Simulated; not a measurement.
# The cluster Li₄S₂: single points with varied inputs

Aim: run the cluster Li₄S₂ under a spread of inputs, and see what each costs and gives.

The runs use an electronic-structure code, Gaussian basis; the settings change from run to run.

1 further run of the same task is left out (set aside as unsound or not needed).

**1. The molecule**

The structure was relaxed beforehand with PBE0-D4 in a triple-zeta def2 set.

6 atoms, charge 0, spin multiplicity 1.

Atoms are counted from 1 here; the program's logs count them from 0.

Bond lengths: Li1–S5 2.221 Å, Li1–S6 2.353 Å, Li2–S5 2.221 Å, Li2–S6 2.353 Å, Li3–S6 2.105 Å, Li4–S5 2.222 Å, Li4–S6 2.354 Å. Angles: S5–Li1–S6 100.0°, S5–Li2–S6 100.0°, S5–Li4–S6 99.9°, Li1–S5–Li2 69.9°, Li1–S5–Li4 69.9°, Li2–S5–Li4 69.9°, Li1–S6–Li2 65.4°, Li1–S6–Li3 141.2°, Li1–S6–Li4 65.5°, Li2–S6–Li3 139.1°, Li2–S6–Li4 65.5°, Li3–S6–Li4 143.7°.

**2. r2SCAN0/def2-SVP**

Options: charge -1, multiplicity 2, high accuracy.

The input, in.yaml:

```yaml
crystal:
  periodic: [false, false, false]
  atoms:
    - {symbol: Li, position_ang: [1.543761, -0.325053, 0.371212]}
    - {symbol: Li, position_ang: [0.104845, 1.046127, -1.216356]}
    - {symbol: Li, position_ang: [-1.822972, 1.042135, 2.489433]}
    - {symbol: Li, position_ang: [-0.496415, -1.377784, -0.728078]}
    - {symbol: S, position_ang: [1.328467, -0.710774, -1.805559]}
    - {symbol: S, position_ang: [-0.657676, 0.325349, 0.889349]}
basis:
  gaussian: {orbitals: def2-SVP}
total_charge: -1
magnetization: {spin_polarized: true, initial_magnetization: 1}
hamiltonian: {xc: {name: r2SCAN0}}
accuracy: high
scf: {omitted_lower_state_checks: [starts]}
```

On the command line:

```sh
$ dft run in.yaml --threads 4 --pin off --events-out ev --progress --plain --max-ram 3916MiB
```

Log:

```text
Functional definition: r2SCAN0
  name "r2SCAN0"
  cite "Bursch, Neugebauer, Ehlert & Grimme, J. Chem. Phys. 156, 134105 (2022) doi:10.1063/5.0086040"
  cite "Furness, Kaplan, Ning, Perdew & Sun, J. Phys. Chem. Lett. 11, 8208 (2020) doi:10.1021/acs.jpclett.0c02405"
  cite "Furness, Kaplan, Ning, Perdew & Sun, J. Phys. Chem. Lett. 11, 9248 (2020) doi:10.1021/acs.jpclett.0c03077"
  parent r2scan
  parameter a = 0.25
  parameter k0 = 0.174
  parameter k1 = 0.065
  parameter a1 = 4.9479
  exchange = (1 - a)*r2scan_x(k0 = k0, k1 = k1, a1 = a1) + a*exact_x
  correlation = r2scan_c
these checks for a lower state are left out or cut short: starts
1755 factors; integrals over basis functions are off by at most 3.6e-9 eV
mean field evaluation 1: about -22484.8395 eV, gradient 1.4e1 eV
mean field evaluation 2: about -22481.8194 eV, gradient 2.4e1 eV
mean field evaluation 4: about -22486.7794 eV, gradient 1.7e0 eV
mean field evaluation 8: about -22486.9325 eV, gradient 1.9e-1 eV
mean field evaluation 16: about -22486.9332 eV, gradient 2.8e-4 eV
mean field -22486.93317882 eV, -826.3795521309 hartree, gradient 4.4e-8 eV, S^2 0.750191; 0 other end points of the search recorded, 0 dependent functions left out
reference -22486.93321978 eV, -826.3795536360 hartree; 23, 22 occupied and 49, 50 virtual orbitals, 1755 factors
Total energy: -22486.93321978 eV, -826.3795536360 hartree
Checks for a lower state left out: starts
```

Wall time 16 s (4 threads of Arm Neoverse V1, shared host); peak memory 0.68 GiB.

⟨S²⟩ 0.750.

**3. SPW92/aug-cc-pVDZ**

Changes to in.yaml since step 2:

```diff
@@ -10,7 +10,5 @@
 basis:
-  gaussian: {orbitals: def2-SVP}
-total_charge: -1
-magnetization: {spin_polarized: true, initial_magnetization: 1}
-hamiltonian: {xc: {name: r2SCAN0}}
-accuracy: high
+  gaussian: {orbitals: aug-cc-pVDZ}
+hamiltonian: {xc: {name: SPW92}}
 scf: {omitted_lower_state_checks: [starts]}
+output: {forces: true}
```

Launched as before.

Log, cut to the lines that bear on the results:

```text
Functional definition: SPW92
  name "SPW92"
  cite "Dirac, Proc. Camb. Phil. Soc. 26, 376 (1930) doi:10.1017/S0305004100016108"
  cite "Slater, Phys. Rev. 81, 385 (1951) doi:10.1103/PhysRev.81.385"
  cite "Perdew & Wang, Phys. Rev. B 45, 13244 (1992) doi:10.1103/PhysRevB.45.13244"
[...]
1348 factors; their error is unknown
[...]
mean field -22406.55629234 eV, -823.4257560340 hartree, gradient 1.9e-5 eV, S^2 0.000000; 0 other end points of the search recorded, 0 dependent functions left out
[...]
reference -22406.55641212 eV, -823.4257604361 hartree; 22, 22 occupied and 124, 124 virtual orbitals, 1348 factors
Total energy: -22406.55641212 eV, -823.4257604361 hartree
Atom 0 at     1.543761    -0.325053     0.371212 Å, force    -0.002397     0.008249     0.032386 eV/Å
Atom 1 at     0.104845     1.046127    -1.216356 Å, force    -0.018481     0.023968     0.012454 eV/Å
Atom 2 at    -1.822972     1.042135     2.489433 Å, force    -0.044652     0.022868     0.060392 eV/Å
Atom 3 at    -0.496415    -1.377784    -0.728078 Å, force    -0.027114    -0.003128     0.020908 eV/Å
Atom 4 at     1.328467    -0.710774    -1.805559 Å, force    -0.023630     0.008867     0.031446 eV/Å
Atom 5 at    -0.657676     0.325349     0.889349 Å, force     0.116273    -0.060823    -0.157586 eV/Å
Dipole moment:    -1.348269     0.767183     1.840338 e Å
Checks for a lower state left out: starts
```

Wall time 1.6 s (4 threads of Arm Neoverse V1, shared host).

Largest force 0.205 eV/Å, dipole 11.56 D.

**4. BCCD(T)/pcseg-2**

This run has density fitting with def2-universal-jkfit, correlated electrons set to all, the search for lower states set to off.

Changes to in.yaml since step 3:

```diff
@@ -10,5 +10,5 @@
 basis:
-  gaussian: {orbitals: aug-cc-pVDZ}
-hamiltonian: {xc: {name: SPW92}}
-scf: {omitted_lower_state_checks: [starts]}
-output: {forces: true}
+  gaussian: {orbitals: pcseg-2, fitting: {mean_field: def2-universal-jkfit}}
+hamiltonian: {xc: {name: HF}}
+correlation: {method: bccd_t, electrons: all}
+scf: {lower_state_search: off}
```

Same command.

Log, cut to the lines that bear on the results:

```text
Functional definition: HF
  name "HF"
  cite "Fock, Z. Phys. 61, 126 (1930) doi:10.1007/BF01340294"
  parent pbe
[...]
460 factors; integrals over basis functions are off by at most 8.7e-1 eV
[...]
mean field -22452.58668779 eV, -825.1173418662 hartree, gradient 2.6e-6 eV, S^2 0.000000; 0 other end points of the search recorded, 0 dependent functions left out
reference -22452.58668779 eV, -825.1173418662 hartree; 22, 22 occupied and 106, 106 virtual orbitals, 460 factors
second order -14.68302424 eV of doubles, -0.00000000 eV of singles
cycle   1  -15.22920885 eV  change   -5.5e-1 eV  update   7.1e-2
[...]
cycle  11  -15.54207301 eV  change    3.4e-5 eV  update   2.4e-5
perturbative correction -0.59275314 eV, -0.0217832760 hartree
Total energy: -22468.72151393 eV, -825.7102857906 hartree
Checks for a lower state left out: stability, starts, cluster_reference, orbital_swaps, neighbouring_geometries, increment
```

Wall time 38 s (4 threads of Arm Neoverse V1, shared host); peak memory 1.1 GiB.

**5. B97M-V/def2-mTZVP**

Options: coordinates scaled by 1.12, the search for lower states set to light.

The input, in.yaml:

```yaml
crystal:
  periodic: [false, false, false]
  atoms:
    - {symbol: Li, position_ang: [1.729012, -0.364059, 0.415757]}
    - {symbol: Li, position_ang: [0.117427, 1.171663, -1.362319]}
    - {symbol: Li, position_ang: [-2.041729, 1.167191, 2.788165]}
    - {symbol: Li, position_ang: [-0.555985, -1.543118, -0.815448]}
    - {symbol: S, position_ang: [1.487883, -0.796067, -2.022226]}
    - {symbol: S, position_ang: [-0.736597, 0.364391, 0.996071]}
basis:
  gaussian: {orbitals: def2-mTZVP}
hamiltonian: {xc: {name: B97M-V}}
scf: {lower_state_search: light}
```

The command is unchanged.

Log, cut to the lines that bear on the results:

```text
Functional definition: B97M-V
  name "B97M-V"
  cite "Mardirossian & Head-Gordon, J. Chem. Phys. 142, 074111 (2015) doi:10.1063/1.4907719"
  cite "Becke, J. Chem. Phys. 107, 8554 (1997) doi:10.1063/1.475007"
  cite "Vydrov & Van Voorhis, J. Chem. Phys. 133, 244103 (2010) doi:10.1063/1.3521275"
  # Of w^i u^j: cxij and so on, Table III.
[...]
  gx(w, u) = cx00 + cx01*u + cx02*u^2 + (cx10 + cx11*u)*w
  gss(w, u) = css00 + css02*u^2 + css10*w + (css32*w^3 + css42*w^4)*u^2
  gos(w, u) = cos00 + cos01*u + cos03*u^3 + cos10*w + cos32*w^3*u^2
[...]
      + integral(e_c_pw_mod_opposite_spin*gos(b97_w_opposite, b97_u_opposite)) + vv10(b, c)
836 factors; their error is unknown
[...]
mean field -22492.30635155 eV, -826.5770125867 hartree, gradient 2.6e-5 eV, S^2 0.000000; 0 other end points of the search recorded, 0 dependent functions left out
reference -22492.30644802 eV, -826.5770161317 hartree; 22, 22 occupied and 54, 54 virtual orbitals, 836 factors
Total energy: -22492.30644802 eV, -826.5770161317 hartree
```

It took 4.1 s on 4 threads of Arm Neoverse V1, shared host.

**6. The runs in one table**

| level | charge | multiplicity | geometry | functions | energy (eV) | time |
| --- | --- | --- | --- | --- | --- | --- |
| r2SCAN0/def2-SVP | -1 | 2 | relaxed | 72 | -22486.933 | 16 s |
| SPW92/aug-cc-pVDZ | 0 | 1 | relaxed | 146 | -22406.556 | 1.6 s |
| BCCD(T)/pcseg-2 | 0 | 1 | relaxed | 128 | -22468.722 | 38 s |
| B97M-V/def2-mTZVP | 0 | 1 | scaled | 76 | -22492.306 | 4.1 s |

**7. What came out**

| quantity | value |
| --- | --- |
| runs | 4 |
| quickest | SPW92/aug-cc-pVDZ, 1.6 s |
| slowest | BCCD(T)/pcseg-2, 38 s |
| spread of total energies, same state and geometry | 62.2 eV |

**Reading.** Run time spans a factor of 24, from SPW92/aug-cc-pVDZ to BCCD(T)/pcseg-2. The jobs differ in tasks and options as well as level. Total energies at one charge and spin differ by 62 eV between levels, so only differences within one level mean anything. At the PBE0-D4/def2-TZVP geometry and in the same state, runs without warnings or point charges leave forces up to 0.21 eV/Å (SPW92/aug-cc-pVDZ).
